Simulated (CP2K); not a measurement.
# CH3Br (bromomethane) at PBE0/TZV2P-MOLOPT-PBE0-GTH (core potential)

Aim: the vertical singlet–triplet gap of CH3Br (bromomethane) at PBE0/TZV2P-MOLOPT-PBE0-GTH (core potential), from 2 runs. 

The results are computed with CP2K 2026.2.

3 further runs of the same task are left out: 1 that didn't finish, 2 set aside as unsound or not needed.

**The experiment to reproduce.**

NIST CCCBDB quotes, for the gas: dipole moment 1.81 D.

How close the calculation comes is told below.

## (1) The system as given

The species is CH3Br (5 atoms), meant as a singlet with charge 0. As SMILES, `CBr`. The coordinates come from a PBE0-D4/def2-TZVP relaxation.

Bond lengths: C1–Br2 1.933 Å, C1–H3 1.086 Å, C1–H4 1.086 Å, C1–H5 1.086 Å. Angles: Br2–C1–H3 108.0°, Br2–C1–H4 108.0°, Br2–C1–H5 108.0°, H3–C1–H4 110.9°, H3–C1–H5 110.9°, H4–C1–H5 110.9°.

## (2) A single-point energy at PBE0/TZV2P-MOLOPT-PBE0-GTH (core potential)

molecule.xyz

```xyz
5

C     -0.106300     0.123600     0.088400
Br     1.001100    -1.164400    -0.833200
H      0.516500     0.973700     0.351300
H     -0.506300    -0.354100     0.978000
H     -0.905000     0.421200    -0.584500
```

mol.inp

```
&force_eval
 method QUICKSTEP
 &dft
  basis_set_file_name BASIS_MOLOPT_UZH
  basis_set_file_name BASIS_ADMM_UZH
  potential_file_name POTENTIAL_UZH
  &qs
   method GPW
   eps_default 1.0E-10
  &end qs
  &mgrid
   cutoff 400
   rel_cutoff 50
   ngrids 4
  &end mgrid
  # cluster boundary conditions
  &poisson
   periodic NONE
   poisson_solver MULTIPOLE
  &end poisson
  # SCF settings
  &scf
   scf_guess ATOMIC
   eps_scf 1.0E-06
   max_scf 150
   added_mos 10
   &diagonalization
    algorithm STANDARD
   &end diagonalization
   &mixing
    method DIRECT_P_MIXING
    alpha 0.4
   &end mixing
  &end scf
  &xc
   &xc_functional
    &pbe
     scale_x 0.75
     scale_c 1.0
    &end pbe
   &end xc_functional
   &hf
    fraction 0.25
    &screening
     eps_schwarz 1.0E-09
    &end screening
    &memory
     max_memory 1050
    &end memory
   &end hf
  &end xc
  &auxiliary_density_matrix_method
   admm_type ADMMS
   exch_correction_func PBEX
  &end auxiliary_density_matrix_method
  # extra output
  &print
   &moments
    periodic F
    reference COM
    max_moment 1
   &end moments
   &mo ON
    energies T
    occupation_numbers T
    ndigits 6
    &each
     qs_scf 0
    &end each
    add_last NUMERIC
   &end mo
   &hirshfeld OFF
   &end hirshfeld
  &end print
 &end dft
 &subsys
  # box in angstrom
  &cell
   abc 8.9 9.1 8.8
   periodic NONE
  &end cell
  &topology
   coord_file_name molecule.xyz
   coord_file_format XYZ
   &center_coordinates
   &end center_coordinates
  &end topology
  &kind C
   basis_set ORB TZV2P-MOLOPT-PBE0-GTH-q4
   basis_set AUX_FIT admm-tzp-q4
   potential GTH-PBE0-q4
  &end kind
  &kind Br
   basis_set ORB TZV2P-MOLOPT-PBE0-GTH-q7
   basis_set AUX_FIT admm-tzp-q7
   potential GTH-PBE0-q7
  &end kind
  &kind H
   basis_set ORB TZV2P-MOLOPT-PBE0-GTH-q1
   basis_set AUX_FIT admm-tzp-q1
   potential GTH-PBE0-q1
  &end kind
 &end subsys
&end force_eval

&global
 project_name mol
 run_type ENERGY
 print_level MEDIUM
&end global
```

Launch:

```bash
$ OMP_NUM_THREADS=1 cp2k.psmp -i mol.inp > mol.out 2>&1
```

Log:

```text
CP2K| version string:                                       CP2K version 2026.2
[...]
 GLOBAL| Method name                                                        CP2K
[...]
 GLOBAL| Run type                                                         ENERGY
[...]
 DFT| Spin restricted Kohn-Sham (RKS) calculation                            RKS
 DFT| Multiplicity                                                             1
[...]
 DFT| Charge                                                                   0
[...]
 FUNCTIONAL| PBE:
 QS| Method:                                                                 GPW
[...]
 QS| Density cutoff [a.u.]:                                                200.0
[...]
 QS| Relative density cutoff [a.u.]:                                        25.0
[...]
                             - Atoms:                                          5
[...]
                             - Spherical basis functions:                    100
[...]
 Number of electrons:                                                         14
[...]
     1 P_Mix/Diag. 0.40E+00    2.3     1.63218483       -19.2623661289 -1.93E+01
[...]
    15 DIIS/Diag.  0.41E-06    1.7     0.00000029       -20.9488461203 -1.08E-12
  *** SCF run converged in    15 steps ***
[...]
  Overlap energy of the core charge distribution:               0.00000118549580
  Self energy of the core charge distribution:                -45.75349842052413
  Core Hamiltonian energy:                                     11.90527004996184
  Hartree energy:                                              18.32638244254674
  Exchange-correlation energy:                                 -4.18406247810507
  Hartree-Fock Exchange energy:                                -1.24293889970786
  Total energy:                                               -20.94884612033267
[...]
                     Mulliken Population Analysis
 #  Atom  Element  Kind  Atomic population                           Net charge
       1     C        1          4.106072                             -0.106072
       2     Br       2          7.166757                             -0.166757
       3     H        3          0.909096                              0.090904
       4     H        3          0.908895                              0.091105
       5     H        3          0.909180                              0.090820
 # Total charge                             14.000000                  0.000000
[...]
  Dipole moment [Debye]
    X= -0.1069547E+01 Y=  0.1241768E+01 Z=  0.8916947E+00  Total=      1.8657538
 ENERGY| Total FORCE_EVAL ( QS ) energy [hartree]            -20.948846120332668
[...]
```

Run time: 28 s. Hardware: 1 thread of Arm Neoverse V1, shared host; peak memory 0.72 GiB.

## (3) The triplet

calc.inp

```
&GLOBAL
  PROJECT_NAME calc
  RUN_TYPE ENERGY
  PRINT_LEVEL MEDIUM
&END GLOBAL

&FORCE_EVAL
  METHOD QS
  &DFT
    BASIS_SET_FILE_NAME BASIS_MOLOPT_UZH
    BASIS_SET_FILE_NAME BASIS_ADMM_UZH
    POTENTIAL_FILE_NAME POTENTIAL_UZH
    MULTIPLICITY 3
    UKS T
    &QS
      METHOD GPW
      EPS_DEFAULT 1.0E-10
    &END QS
    &MGRID
      CUTOFF 400
      REL_CUTOFF 50
      NGRIDS 4
    &END MGRID
    &POISSON
      PERIODIC NONE
      POISSON_SOLVER MULTIPOLE
    &END POISSON
    &SCF
      SCF_GUESS ATOMIC
      EPS_SCF 1.0E-06
      MAX_SCF 30
      &OT
        MINIMIZER DIIS
        PRECONDITIONER FULL_SINGLE_INVERSE
      &END OT
      &OUTER_SCF
        EPS_SCF 1.0E-06
        MAX_SCF 10
      &END OUTER_SCF
    &END SCF
    &XC
      &XC_FUNCTIONAL
        &PBE
          SCALE_X 0.75
          SCALE_C 1.0
        &END PBE
      &END XC_FUNCTIONAL
      &HF
        FRACTION 0.25
        &SCREENING
          EPS_SCHWARZ 1.0E-09
        &END SCREENING
        &MEMORY
          MAX_MEMORY 1050
        &END MEMORY
      &END HF
    &END XC
    &AUXILIARY_DENSITY_MATRIX_METHOD
      ADMM_TYPE ADMMS
      EXCH_CORRECTION_FUNC PBEX
    &END AUXILIARY_DENSITY_MATRIX_METHOD
    &PRINT
      &MOMENTS
        PERIODIC F
        REFERENCE COM
        MAX_MOMENT 1
      &END MOMENTS
      &MO_CUBES
        NLUMO 1
        NHOMO -1
        WRITE_CUBE F
      &END MO_CUBES
      &HIRSHFELD OFF
      &END HIRSHFELD
    &END PRINT
  &END DFT
  &SUBSYS
    &CELL
      ABC 8.9 9.1 8.8
      PERIODIC NONE
    &END CELL
    &COORD
      C     -0.106300     0.123600     0.088400
      Br     1.001100    -1.164400    -0.833200
      H      0.516500     0.973700     0.351300
      H     -0.506300    -0.354100     0.978000
      H     -0.905000     0.421200    -0.584500
    &END COORD
    &TOPOLOGY
      &CENTER_COORDINATES
      &END CENTER_COORDINATES
    &END TOPOLOGY
    &KIND C
      BASIS_SET ORB TZV2P-MOLOPT-PBE0-GTH-q4
      BASIS_SET AUX_FIT admm-tzp-q4
      POTENTIAL GTH-PBE0-q4
    &END KIND
    &KIND Br
      BASIS_SET ORB TZV2P-MOLOPT-PBE0-GTH-q7
      BASIS_SET AUX_FIT admm-tzp-q7
      POTENTIAL GTH-PBE0-q7
    &END KIND
    &KIND H
      BASIS_SET ORB TZV2P-MOLOPT-PBE0-GTH-q1
      BASIS_SET AUX_FIT admm-tzp-q1
      POTENTIAL GTH-PBE0-q1
    &END KIND
  &END SUBSYS
&END FORCE_EVAL
```

Launch:

```bash
$ OMP_NUM_THREADS=1 cp2k.psmp calc.inp > calc.out
```

Log:

```text
CP2K| version string:                                       CP2K version 2026.2
[...]
 GLOBAL| Method name                                                        CP2K
[...]
 GLOBAL| Run type                                                         ENERGY
[...]
 DFT| Spin unrestricted (spin-polarized) Kohn-Sham calculation               UKS
 DFT| Multiplicity                                                             3
[...]
 DFT| Charge                                                                   0
[...]
 FUNCTIONAL| PBE:
 QS| Method:                                                                 GPW
[...]
 QS| Density cutoff [a.u.]:                                                200.0
[...]
 QS| Relative density cutoff [a.u.]:                                        25.0
[...]
                             - Atoms:                                          5
[...]
                             - Spherical basis functions:                    100
[...]
 Number of electrons:                                                          8
[...]
     1 OT DIIS     0.80E-01    5.0     0.07196414       -19.1087656342 -1.91E+01
[...]
     6 OT DIIS     0.80E-01    4.3     0.00000067       -20.7408531254 -1.31E-09
  *** SCF run converged in     6 steps ***
[...]
  Overlap energy of the core charge distribution:               0.00000118549580
  Self energy of the core charge distribution:                -45.75349842052413
  Core Hamiltonian energy:                                     12.18382479994399
  Hartree energy:                                              18.27189536289000
  Exchange-correlation energy:                                 -4.19670884566473
  Hartree-Fock Exchange energy:                                -1.24636720754737
  Total energy:                                               -20.74085312540644
[...]
                     Mulliken Population Analysis
 #  Atom  Element  Kind  Atomic population (alpha,beta) Net charge  Spin moment
       1     C        1         2.532400     1.820940    -0.353340     0.711460
       2     Br       2         4.085824     2.810987     0.103189     1.274838
       3     H        3         0.466075     0.445421     0.088504     0.020653
       4     H        3         0.463633     0.449561     0.086806     0.014072
       5     H        3         0.452068     0.473091     0.074841    -0.021023
 # Total charge and spin        8.000000     6.000000     0.000000     2.000000
[...]
  Dipole moment [Debye]
    X=  0.3717509E-01 Y=  0.6255575E-02 Z=  0.5562199E-01  Total=      0.0671932
[...]
 HOMO - LUMO gap [eV] :    2.680660
 ENERGY| Total FORCE_EVAL ( QS ) energy [hartree]            -20.740853125406439
[...]
```

It took 2.7 min on 1 thread of Arm Neoverse V1, shared host; peak memory 0.95 GiB.

## (4) Summary of results

Level: PBE0/TZV2P-MOLOPT-PBE0-GTH (core potential).

| quantity | value |
| --- | --- |
| singlet: total energy | -20.94885 Eh |
| singlet: dipole moment | 1.87 D |
| singlet: HOMO energy | -7.88 eV |
| singlet: LUMO energy | 0.13 eV |
| singlet: HOMO–LUMO gap | 8.02 eV |
| triplet: total energy | -20.74085 Eh |
| triplet: dipole moment | 0.07 D |
| triplet: HOMO energy (highest over α and β) | -2.46 eV |
| triplet: ⟨S²⟩ | 2.005 |
| vertical energy of the triplet above the singlet | 5.660 eV |

In words: At this shape the triplet lies 5.66 eV (546 kJ/mol) above the singlet. At PBE0/TZV2P-MOLOPT-PBE0-GTH: The measured dipole moment is 1.81 D (NIST CCCBDB); the computed value is 0.06 D (3 %) too high.
